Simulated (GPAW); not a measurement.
# AgRh (P-6m2) in GPAW: further runs

One crystal, AgRh, is run at these levels: PBEsol; tasks: relaxation of cell and atoms.

Everything below comes from runs of GPAW 26.7.0. Logs are shortened: lines on timing, memory, paths and dates and some standing lists are left out, and cuts for length are marked. The log counts tension as positive stress, the text compression.

## 1. Starting point

It takes space group P-6m2 (No. 187, hexagonal). The conventional cell has a = 2.778 Å, b = 2.778 Å, c = 4.809 Å, α = 90.00°, β = 90.00°, γ = 120.00°. Ag (site symmetry -6m2) is surrounded by 6 Ag at 2.78 Å and 6 Rh at 2.89 Å. Rh (site symmetry -6m2) is surrounded by 6 Rh at 2.78 Å and 6 Ag at 2.89 Å.

The cell comes from a database or a generator and needn't be the stable form of this composition.

## 2. Relaxation of cell and atoms, PBEsol

run.py reads:

```python
from ase import Atoms
from ase.filters import FrechetCellFilter
from ase.io import write
from ase.optimize import BFGS
from gpaw import GPAW, PW, setup_paths

setup_paths.insert(0, '.')

atoms = Atoms(['Ag', 'Rh'],
              cell=[[2.7775881998, 0.0, 0.0],
                    [-1.3887940999, 2.4054619423, 0.0],
                    [0.0, 0.0, 4.808602]],
              scaled_positions=[[0.0, 0.0, 0.5],
                                [0.6666666667, 0.3333333333, 0.0]],
              pbc=True)

calc = GPAW(mode=PW(600),
            xc='PBEsol',
            kpts={'size': (8, 8, 4), 'gamma': True},
            occupations={'name': 'fermi-dirac', 'width': 0.05},
            nbands=29,
            convergence={'density': 1e-05, 'forces': 0.0001},
            maxiter=150,
            txt='gpaw.txt')
atoms.calc = calc
opt = BFGS(FrechetCellFilter(atoms), trajectory='relax.traj', logfile='-')
done = opt.run(fmax=0.02, steps=60)
calc.write('gs.gpw')
write('result.traj', atoms)
print('Converged:', done)
print('Cell:', atoms.cell.cellpar().round(4))
print('Volume:', round(atoms.get_volume(), 4))
print(atoms.get_scaled_positions().round(5))
```

Potentials or basis: PAW data sets generated in the run's folder for this functional, pw.

Run with:

```console
$ gpaw-setup -f PBEsol Ag Rh
$ OMP_NUM_THREADS=1 python run.py
```

gpaw.txt:

```text
__  _  _
 | _ |_)|_||  |
 |__||  | ||/\| - 26.7.0

Input parameters:
  mode=PW(ecut=600.0),
  convergence={'density': 1e-05, 'forces': 0.0001},
  kpts=MonkhorstPack(size=(8, 8, 4), gamma=True),
  maxiter=150,
  nbands=29,
  occupations=Occupations(name='fermi-dirac', width=0.05),
  xc=XC(name='PBEsol')

Diagonalizing LCAO Hamiltonian
Converting LCAO to pw mode

       Ag

           Rh

Atoms  # Å, Bohr magnetons
|   | symbol |        x |        y |        z |    initial magnetic moments |
|---|--------|----------|----------|----------|-----------------------------|
| 0 |     Ag | 0.000000 | 0.000000 | 2.404301 | ( 0.0000,  0.0000,  0.0000) |
| 1 |     Rh | 1.388794 | 0.801821 | 0.000000 | ( 0.0000,  0.0000,  0.0000) |

Unit cell  # Å
| periodic |         x |        y |        z |  lengths |     angles |
|----------|-----------|----------|----------|----------|------------|
|      yes |  2.777588 | 0.000000 | 0.000000 | 2.777588 |  90.000000 |
|      yes | -1.388794 | 2.405462 | 0.000000 | 2.777588 |  90.000000 |
|      yes |  0.000000 | 0.000000 | 4.808602 | 4.808602 | 120.000000 |

Number of symmetries: 12
Symmetry operations  # r_c * U_cc + t_c -> r_c
|    | kind |            matrix            |
|----|------|------------------------------|
|  0 |  σ   |  1, 1, 0,  0,-1, 0,  0, 0, 1 |
|  1 |  C2  |  1, 1, 0,  0,-1, 0,  0, 0,-1 |
|  2 |  E   |  1, 0, 0,  0, 1, 0,  0, 0, 1 |
|  3 |  σ   |  1, 0, 0,  0, 1, 0,  0, 0,-1 |
|  4 |  C3  |  0, 1, 0, -1,-1, 0,  0, 0, 1 |
|  5 |  S3  |  0, 1, 0, -1,-1, 0,  0, 0,-1 |
|  6 |  σ   |  0,-1, 0, -1, 0, 0,  0, 0, 1 |
|  7 |  C2  |  0,-1, 0, -1, 0, 0,  0, 0,-1 |
|  8 |  σ   | -1, 0, 0,  1, 1, 0,  0, 0, 1 |
|  9 |  C2  | -1, 0, 0,  1, 1, 0,  0, 0,-1 |
| 10 |  C3  | -1,-1, 0,  1, 0, 0,  0, 0, 1 |
| 11 |  S3  | -1,-1, 0,  1, 0, 0,  0, 0,-1 |
[... 193 lines left out ...]
No gap
No difference between direct/indirect transitions

Stress tensor  # eV/Ang^3
|         x |         y |        z |
|-----------|-----------|----------|
|  0.057929 | -0.000000 | 0.000000 |
| -0.000000 |  0.057929 | 0.000000 |
|  0.000000 |  0.000000 | 0.064312 |

Forces  # eV/Ang
|       x |        y |       z |
|---------|----------|---------|
| 0.00000 | -0.00000 | 0.00000 |  # Ag   0
| 0.00000 |  0.00000 | 0.00000 |  # Rh   1

Interpolating wave functions to new cell

       Ag

           Rh

Atoms  # Å, Bohr magnetons
|   | symbol |         x |         y |        z |    initial magnetic moments |
|---|--------|-----------|-----------|----------|-----------------------------|
| 0 |     Ag | -0.000000 | -0.000000 | 2.386624 | ( 0.0000,  0.0000,  0.0000) |
| 1 |     Rh |  1.379594 |  0.796509 | 0.000000 | ( 0.0000,  0.0000,  0.0000) |

Unit cell  # Å
| periodic |         x |        y |        z |  lengths |     angles |
|----------|-----------|----------|----------|----------|------------|
|      yes |  2.759187 | 0.000000 | 0.000000 | 2.759187 |  90.000000 |
|      yes | -1.379594 | 2.389526 | 0.000000 | 2.759187 |  90.000000 |
|      yes |  0.000000 | 0.000000 | 4.773248 | 4.773248 | 120.000000 |

Number of symmetries: 12
Symmetry operations  # r_c * U_cc + t_c -> r_c
|    | kind |            matrix            |
|----|------|------------------------------|
|  0 |  σ   |  1, 1, 0,  0,-1, 0,  0, 0, 1 |
|  1 |  C2  |  1, 1, 0,  0,-1, 0,  0, 0,-1 |
|  2 |  E   |  1, 0, 0,  0, 1, 0,  0, 0, 1 |
|  3 |  σ   |  1, 0, 0,  0, 1, 0,  0, 0,-1 |
|  4 |  C3  |  0, 1, 0, -1,-1, 0,  0, 0, 1 |
|  5 |  S3  |  0, 1, 0, -1,-1, 0,  0, 0,-1 |
|  6 |  σ   |  0,-1, 0, -1, 0, 0,  0, 0, 1 |
|  7 |  C2  |  0,-1, 0, -1, 0, 0,  0, 0,-1 |
|  8 |  σ   | -1, 0, 0,  1, 1, 0,  0, 0, 1 |
|  9 |  C2  | -1, 0, 0,  1, 1, 0,  0, 0,-1 |
| 10 |  C3  | -1,-1, 0,  1, 0, 0,  0, 0, 1 |
| 11 |  S3  | -1,-1, 0,  1, 0, 0,  0, 0,-1 |
[... 173 lines left out ...]
|          7 |         3.002 |     2.000 |
|          8 |         4.547 |     2.000 |
|          9 |         4.547 |     2.000 |
|         10 |         5.537 |     2.000 |
|         11 |         5.768 |     2.000 |
|         12 |         5.768 |     2.000 |
[... 8 lines left out ...]
|         21 |        27.956 |     0.000 |
|         22 |        30.751 |     0.000 |
|        ... |               |           |
|         28 |        33.882 |     0.000 |

No gap
No difference between direct/indirect transitions

Stress tensor  # eV/Ang^3
|        x |        y |        z |
|----------|----------|----------|
| 0.038959 | 0.000000 | 0.000000 |
| 0.000000 | 0.038959 | 0.000000 |
| 0.000000 | 0.000000 | 0.048030 |

Forces  # eV/Ang
|        x |        y |       z |
|----------|----------|---------|
|  0.00000 |  0.00000 | 0.00000 |  # Ag   0
| -0.00000 | -0.00000 | 0.00000 |  # Rh   1

Interpolating wave functions to new cell

       Ag

           Rh

Atoms  # Å, Bohr magnetons
|   | symbol |        x |         y |        z |    initial magnetic moments |
|---|--------|----------|-----------|----------|-----------------------------|
| 0 |     Ag | 0.000000 | -0.000000 | 2.345656 | ( 0.0000,  0.0000,  0.0000) |
| 1 |     Rh | 1.360342 |  0.785394 | 0.000000 | ( 0.0000,  0.0000,  0.0000) |

Unit cell  # Å
| periodic |         x |         y |         z |  lengths |     angles |
|----------|-----------|-----------|-----------|----------|------------|
|      yes |  2.720683 |  0.000000 |  0.000000 | 2.720683 |  90.000000 |
|      yes | -1.360342 |  2.356181 | -0.000000 | 2.720683 |  90.000000 |
|      yes |  0.000000 | -0.000000 |  4.691312 | 4.691312 | 120.000000 |

Number of symmetries: 12
Symmetry operations  # r_c * U_cc + t_c -> r_c
|    | kind |            matrix            |
|----|------|------------------------------|
|  0 |  σ   |  1, 1, 0,  0,-1, 0,  0, 0, 1 |
|  1 |  C2  |  1, 1, 0,  0,-1, 0,  0, 0,-1 |
|  2 |  E   |  1, 0, 0,  0, 1, 0,  0, 0, 1 |
|  3 |  σ   |  1, 0, 0,  0, 1, 0,  0, 0,-1 |
|  4 |  C3  |  0, 1, 0, -1,-1, 0,  0, 0, 1 |
|  5 |  S3  |  0, 1, 0, -1,-1, 0,  0, 0,-1 |
|  6 |  σ   |  0,-1, 0, -1, 0, 0,  0, 0, 1 |
|  7 |  C2  |  0,-1, 0, -1, 0, 0,  0, 0,-1 |
|  8 |  σ   | -1, 0, 0,  1, 1, 0,  0, 0, 1 |
|  9 |  C2  | -1, 0, 0,  1, 1, 0,  0, 0,-1 |
| 10 |  C3  | -1,-1, 0,  1, 0, 0,  0, 0, 1 |
| 11 |  S3  | -1,-1, 0,  1, 0, 0,  0, 0,-1 |
[... 675 lines left out ...]
No gap
No difference between direct/indirect transitions

Stress tensor  # eV/Ang^3
|         x |         y |        z |
|-----------|-----------|----------|
| -0.001622 | -0.000000 | 0.000000 |
| -0.000000 | -0.001622 | 0.000000 |
|  0.000000 | -0.000000 | 0.006917 |

Forces  # eV/Ang
|       x |       y |       z |
|---------|---------|---------|
| 0.00000 | 0.00000 | 0.00000 |  # Ag   0
| 0.00000 | 0.00000 | 0.00000 |  # Rh   1

Interpolating wave functions to new cell

       Ag

           Rh

Atoms  # Å, Bohr magnetons
|   | symbol |        x |         y |         z |    initial magnetic moments |
|---|--------|----------|-----------|-----------|-----------------------------|
| 0 |     Ag | 0.000000 | -0.000000 |  2.336274 | ( 0.0000,  0.0000,  0.0000) |
| 1 |     Rh | 1.366989 |  0.789231 | -0.000000 | ( 0.0000,  0.0000,  0.0000) |

Unit cell  # Å
| periodic |         x |         y |         z |  lengths |     angles |
|----------|-----------|-----------|-----------|----------|------------|
|      yes |  2.733978 |  0.000000 | -0.000000 | 2.733978 |  90.000000 |
|      yes | -1.366989 |  2.367694 | -0.000000 | 2.733978 |  90.000000 |
|      yes | -0.000000 | -0.000000 |  4.672548 | 4.672548 | 120.000000 |
[... 188 lines left out ...]
|          7 |         3.370 |     2.000 |
|          8 |         5.012 |     2.000 |
|          9 |         5.012 |     2.000 |
|         10 |         6.041 |     2.000 |
|         11 |         6.265 |     2.000 |
|         12 |         6.265 |     2.000 |
[... 8 lines left out ...]
|         21 |        28.718 |     0.000 |
|         22 |        31.732 |     0.000 |
|        ... |               |           |
|         28 |        34.792 |     0.000 |

No gap
No difference between direct/indirect transitions

Stress tensor  # eV/Ang^3
|         x |         y |         z |
|-----------|-----------|-----------|
|  0.001312 | -0.000000 |  0.000000 |
| -0.000000 |  0.001312 | -0.000000 |
|  0.000000 | -0.000000 |  0.002760 |

Forces  # eV/Ang
|        x |       y |       z |
|----------|---------|---------|
|  0.00000 | 0.00000 | 0.00000 |  # Ag   0
| -0.00000 | 0.00000 | 0.00000 |  # Rh   1

Interpolating wave functions to new cell

       Ag

           Rh

Atoms  # Å, Bohr magnetons
|   | symbol |        x |         y |         z |    initial magnetic moments |
|---|--------|----------|-----------|-----------|-----------------------------|
| 0 |     Ag | 0.000000 | -0.000000 |  2.333338 | ( 0.0000,  0.0000,  0.0000) |
| 1 |     Rh | 1.367089 |  0.789289 | -0.000000 | ( 0.0000,  0.0000,  0.0000) |

Unit cell  # Å
| periodic |         x |         y |         z |  lengths |     angles |
|----------|-----------|-----------|-----------|----------|------------|
|      yes |  2.734178 | -0.000000 |  0.000000 | 2.734178 |  90.000000 |
|      yes | -1.367089 |  2.367868 | -0.000000 | 2.734178 |  90.000000 |
|      yes | -0.000000 | -0.000000 |  4.666676 | 4.666676 | 120.000000 |
[... 188 lines left out ...]
|          7 |         3.381 |     2.000 |
|          8 |         5.026 |     2.000 |
|          9 |         5.026 |     2.000 |
|         10 |         6.062 |     2.000 |
|         11 |         6.276 |     2.000 |
|         12 |         6.276 |     2.000 |
[... 8 lines left out ...]
|         21 |        28.738 |     0.000 |
|         22 |        31.744 |     0.000 |
|        ... |               |           |
|         28 |        34.812 |     0.000 |

No gap
No difference between direct/indirect transitions

Stress tensor  # eV/Ang^3
|        x |        y |         z |
|----------|----------|-----------|
| 0.000629 | 0.000000 |  0.000000 |
| 0.000000 | 0.000629 | -0.000000 |
| 0.000000 | 0.000000 |  0.000595 |

Forces  # eV/Ang
|        x |        y |       z |
|----------|----------|---------|
| -0.00000 | -0.00000 | 0.00000 |  # Ag   0
|  0.00000 |  0.00000 | 0.00000 |  # Rh   1

# Writing to gs.gpw (mode='')
```

Run time: 85 s. Hardware: 1 thread of Arm Neoverse V2, shared host; peak memory 0.27 GiB.

Results:

```yaml
Free_energy: -11.0798 eV
Relaxed_volume: 15.11 Å³/atom
Relaxed_cell: a = 2.734 Å, b = 2.734 Å, c = 4.667 Å, α = 90.00°, β = 90.00°, γ = 120.00°
Space_group_after_relaxing_to_0.05_Å: P-6m2 (No. 187)
Energy_gained_by_relaxing: 32.0 meV/atom
Ionic_steps: 7
Pressure_after_relaxing: -0.1 GPa
Band_gap_on_the_k_mesh: none (metal or under the smearing width)
```

The path:
```csv
step,energy change (eV),largest force (eV/Å),pressure (GPa),volume (Å³)
1,0.0000,0.0000,-9.62,32.13
2,-0.0341,0.0000,-6.73,31.47
3,-0.0623,0.0000,0.93,30.07
4,-0.0629,0.0000,0.03,30.21
5,-0.0633,0.0000,-0.20,30.25
6,-0.0639,0.0000,-0.29,30.25
7,-0.0640,0.0000,-0.10,30.21
```

Final structure:
```
Ag Rh
1.0
     2.73418    0.00000    0.00000
    -1.36709    2.36787    0.00000
     0.00000    0.00000    4.66668
Ag Rh
1 1
Direct
  0.00000 0.00000 0.50000
  0.66667 0.33333 0.00000
```

Caveat: the real-space grid changes only in steps as the cell moves.

## 3. Relaxation of cell and atoms, PBEsol, target pressure 2 GPa, at which the enthalpy is minimised

Changes to run.py since step 2:

```diff
@@ -4,2 +4,3 @@
 from ase.optimize import BFGS
+from ase.units import GPa
 from gpaw import GPAW, PW, setup_paths
@@ -25,3 +26,3 @@
 atoms.calc = calc
-opt = BFGS(FrechetCellFilter(atoms), trajectory='relax.traj', logfile='-')
+opt = BFGS(FrechetCellFilter(atoms, scalar_pressure=2 * GPa), trajectory='relax.traj', logfile='-')
 done = opt.run(fmax=0.02, steps=60)
```

Potentials or basis: PAW data sets generated in the run's folder for this functional, pw.

Run with:

```console
$ gpaw-setup -f PBEsol Ag Rh
$ OMP_NUM_THREADS=1 python run.py
```

Wall time 85 s (1 thread of Arm Neoverse V2, shared host); peak memory 0.26 GiB.

It converged, with:

```yaml
Free_energy: -11.0779 eV
Relaxed_volume: 14.95 Å³/atom
Relaxed_cell: a = 2.725 Å, b = 2.725 Å, c = 4.647 Å, α = 90.00°, β = 90.00°, γ = 120.00°
Space_group_after_relaxing_to_0.05_Å: P-6m2 (No. 187)
Energy_change_on_relaxing_the_enthalpy_is_what_falls: -31.1 meV/atom
Ionic_steps: 7
Pressure_after_relaxing: 1.9 GPa
Band_gap_on_the_k_mesh: none (metal or under the smearing width)
```

Step by step:
```csv
step,energy change (eV),largest force (eV/Å),pressure (GPa),volume (Å³)
1,0.0000,0.0000,-9.62,32.13
2,-0.0395,0.0000,-6.08,31.34
3,-0.0578,0.0000,3.29,29.72
4,-0.0612,0.0000,1.99,29.91
5,-0.0618,0.0000,1.82,29.93
6,-0.0625,0.0000,1.79,29.92
7,-0.0623,0.0000,1.94,29.89
```

Final structure:
```cif
data_structure
_symmetry_space_group_name_H-M 'P 1'
_symmetry_Int_Tables_number 1
_cell_length_a 2.7254
_cell_length_b 2.7254
_cell_length_c 4.6467
_cell_angle_alpha 90.000
_cell_angle_beta 90.000
_cell_angle_gamma 120.000
_cell_volume 29.89
loop_
_atom_site_label
_atom_site_type_symbol
_atom_site_fract_x
_atom_site_fract_y
_atom_site_fract_z
_atom_site_occupancy
Ag1 Ag 0.00000 0.00000 0.50000 1
Rh1 Rh 0.66667 0.33333 0.00000 1
```

Levels at points of the mesh, in eV from the Fermi level:
```csv
k point,band 13,band 14,band 15,band 16,band 17,band 18,band 19,band 20
"(0.00, 0.00, 0.00)",-3.24,-1.98,-1.98,0.05,0.11,0.11,6.05,16.85
"(0.00, 0.00, 0.50)",-3.36,-2.75,-1.70,-1.70,0.06,0.06,12.46,13.49
"(0.50, 0.50, 0.00)",-2.18,-1.89,-0.06,1.22,1.91,4.22,8.92,9.12
"(0.50, 0.50, 0.50)",-1.81,-0.71,-0.21,1.22,1.59,2.48,6.95,8.45
```

Caveat: the real-space grid changes only in steps as the cell moves.
